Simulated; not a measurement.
# LuRu3C (Pm-3m): cell relaxations under several functionals, by script

A script is to give cell relaxations under several functionals; the system is LuRu3C (Pm-3m).

Computed with the Python package of the program. The levels of theory stand in the script.

## (1) Starting point

The structure is cubic, space group Pm-3m (No. 221). Conventional cell: a = 4.102 Å, b = 4.102 Å, c = 4.102 Å, α = 90.00°, β = 90.00°, γ = 90.00°. Lu (site symmetry m-3m) is surrounded by 12 Ru at 2.90 Å. Around Ru (site symmetry 4/mmm) lie 2 C at 2.05 Å. C (site symmetry m-3m) has 6 Ru at 2.05 Å as nearest neighbours.

No structure file is read: the coordinates are typed or built in the script.

## (2) Script

The input, luru3c_lattice.py:

```python
# -*- coding: utf-8 -*-
import dft as az
import numpy as np

def edges_and_angles(cell):
    cell = np.asarray(cell)
    a, b, c = np.linalg.norm(cell, axis=1)
    cosines = cell[1] @ cell[2] / (b * c), cell[0] @ cell[2] / (a * c), cell[0] @ cell[1] / (a * b)
    return (a, b, c, *np.degrees(np.arccos(cosines)))

cell = (
    az.Lattice.of([4.102454, 0.0, 0.0], [0.0, 4.102454, 0.0], [0.0, 0.0, 4.102454])
    .atom("Lu", [0.5, 0.5, 0.5])
    .atom("Ru", [0.5, 0.0, 0.0])
    .atom("Ru", [0.0, 0.5, 0.0])
    .atom("Ru", [0.0, 0.0, 0.5])
    .atom("C", [0.0, 0.0, 0.0])
)

model = (
    cell.calculation()
    .basis(35 * az.Ry)
    .occupations("Marzari-Vanderbilt")
    .kpoints(mesh=(5, 5, 5))
    .relax(cell=True, force_tolerance=0.01)
)

levels = [("pbesol", "d3bj"), ("blyp", "d3bj"), ("lda", "none")]
print("level            a       b       c    alpha   beta  gamma  V/atom  steps")
for name, dispersion in levels:
    seen = []
    run = model.functional(name, dispersion=dispersion).session().plan()
    result = run.execute(on_event=lambda e: seen.append(e) if e["event"] == "relax_step" else None)
    cell = result.lattice.cell_ang
    label = name if dispersion == "none" else f"{name}+{dispersion}"
    print("{:13s} {:7.4f} {:7.4f} {:7.4f} {:6.2f} {:6.2f} {:6.2f}".format(label, *edges_and_angles(cell)), f"{abs(np.linalg.det(cell)) / len(result.lattice.sites):7.3f} {len(seen):5d}")
```

## (3) What the engine is handed

The engine receives this input (first run):

```yaml
crystal:
  lattice:
    - [4.102454, 0.0, 0.0]
    - [0.0, 4.102454, 0.0]
    - [0.0, 0.0, 4.102454]
  atoms:
    - { symbol: Lu, position: [0.5, 0.5, 0.5] }
    - { symbol: Ru, position: [0.5, 0.0, 0.0] }
    - { symbol: Ru, position: [0.0, 0.5, 0.0] }
    - { symbol: Ru, position: [0.0, 0.0, 0.5] }
    - { symbol: C, position: [0.0, 0.0, 0.0] }
basis:
  ecutwfc: 476.19925930478996
kpoints:
  mp_grid:
    grid: [5, 5, 5]
hamiltonian:
  xc: pbesol
  dispersion: d3bj
scf:
  occupations:
    method: cold
relax:
  f_tol: 0.01
  cell: {}
```

## (4) Running it

Launch:

```console
$ python luru3c_lattice.py
```

What it wrote:

```text
level            a       b       c    alpha   beta  gamma  V/atom  steps
pbesol+d3bj    4.0493  4.0493  4.0493  90.00  90.00  90.00  13.279     5
blyp+d3bj      4.1068  4.1068  4.1068  90.00  90.00  90.00  13.853     4
lda            4.0510  4.0510  4.0510  90.00  90.00  90.00  13.295     5
```

It took 33 s on 1 thread of Arm Neoverse V2, shared host; peak memory 0.46 GiB.

## (5) What changed from run to run

The engine's inputs for the other runs:

Run 2, against run 1:

```diff
@@ -18 +18 @@
-  xc: pbesol
+  xc: blyp
```

Run 3, against run 1:

```diff
@@ -18,2 +18,2 @@
-  xc: pbesol
-  dispersion: d3bj
+  xc: lda
+  dispersion: none
```

## (6) Run by run

One row for each of the 3 runs:

```
run  functional  dispersion  energy (eV/atom)  final volume (Å³/atom)  pressure (GPa)  SCF cycles in all  CPU time (s)
  1      pbesol        d3bj        -6462.2726                   13.28           -0.01                 38            12
  2        blyp        d3bj        -6538.3312                   13.85            0.00                 26           8.6
  3         lda        none        -6402.4308                   13.30           -0.01                 37            11
```

Energies are free energies F = E - TS of the smeared occupations. Totals under unlike functionals or potentials can't be compared directly.

## (7) The relaxation of run 1, step by step

The steps of the relaxation:

| step | energy from step 1 (eV/cell) | largest force component (eV/Å) | pressure (GPa) | volume (Å³) |
| --- | --- | --- | --- | --- |
| 1 | 0.0000 | 0.0000 | -9.52 | 69.04 |
| 2 | -0.0563 | 0.0000 | 6.12 | 64.96 |
| 3 | -0.0825 | 0.0000 | -0.41 | 66.50 |
| 4 | -0.0827 | 0.0000 | 0.00 | 66.40 |
| 5 | -0.0816 | 0.0000 | -0.01 | 66.40 |

Step 1 is the start. Step 5 repeats the geometry before it on a plane-wave basis chosen anew for that cell, so its energy need not be comparable with the rows above.

|  | before | after | change |
| --- | --- | --- | --- |
| a (Å) | 4.102 | 4.049 | -1.3 % |
| b (Å) | 4.102 | 4.049 | -1.3 % |
| c (Å) | 4.102 | 4.049 | -1.3 % |
| volume (Å³/atom) | 13.81 | 13.28 | -3.8 % |
| shortest distance (Å) | 2.051 | 2.025 | -1.3 % |
| space group (0.01 Å) | Pm-3m | Pm-3m | same |

Forces and stress were held to the start's 48 operations: a distortion of lower symmetry was not tested.

## (8) The relaxation of run 3, step by step

The steps of the relaxation:

| step | E - E(step 1) (eV/cell) | largest force component (eV/Å) | pressure (GPa) | volume (Å³) |
| --- | --- | --- | --- | --- |
| 1 | 0.0000 | 0.0000 | -9.29 | 69.04 |
| 2 | -0.0519 | 0.0000 | 6.05 | 65.06 |
| 3 | -0.0776 | 0.0000 | -0.39 | 66.57 |
| 4 | -0.0778 | 0.0000 | 0.00 | 66.48 |
| 5 | -0.0771 | 0.0000 | -0.01 | 66.48 |

Step 1 is the start. Step 5 repeats the geometry before it on a plane-wave basis chosen anew for that cell, so its energy need not be comparable with the rows above.

|  | before | after | change |
| --- | --- | --- | --- |
| a (Å) | 4.102 | 4.051 | -1.3 % |
| b (Å) | 4.102 | 4.051 | -1.3 % |
| c (Å) | 4.102 | 4.051 | -1.3 % |
| volume (Å³/atom) | 13.81 | 13.30 | -3.7 % |
| shortest distance (Å) | 2.051 | 2.025 | -1.3 % |
| space group (0.01 Å) | Pm-3m | Pm-3m | same |

Forces and stress were held to the start's 48 operations: a distortion of lower symmetry was not tested.

## (9) Results

```
      quantity                                             value
 runs compared                                                 3
relaxed volume  13.28 (pbesol d3bj) to 13.85 Å³/atom (blyp d3bj)
```

In words: From smallest to largest: PBEsol+D3BJ (13.28 Å³ an atom, -3.8 % against the start), LDA (13.30 Å³ an atom, -3.7 % against the start) and BLYP+D3BJ (13.85 Å³ an atom, +0.3 % against the start). The spread is 4.3 % in volume. In run 1, over 3 moves the cell shrank by 3.8 % in volume, and the space group stayed Pm-3m. In run 3, the volume shrank by 3.7 % over 3 moves, and the space group stayed Pm-3m. Forces vanish by symmetry, so the ions can't move, and the end may be a saddle. BLYP and dispersion corrections can be off by several per cent in the lattices of metals, and by several GPa in the pressure at a fixed cell. The mesh is modest for a metal, so energies can be off by several to tens of meV an atom and pressures by half a GPa or more; differences at equal mesh fare better. The structure comes from a database of computed cells and needn't be a stable or known phase.
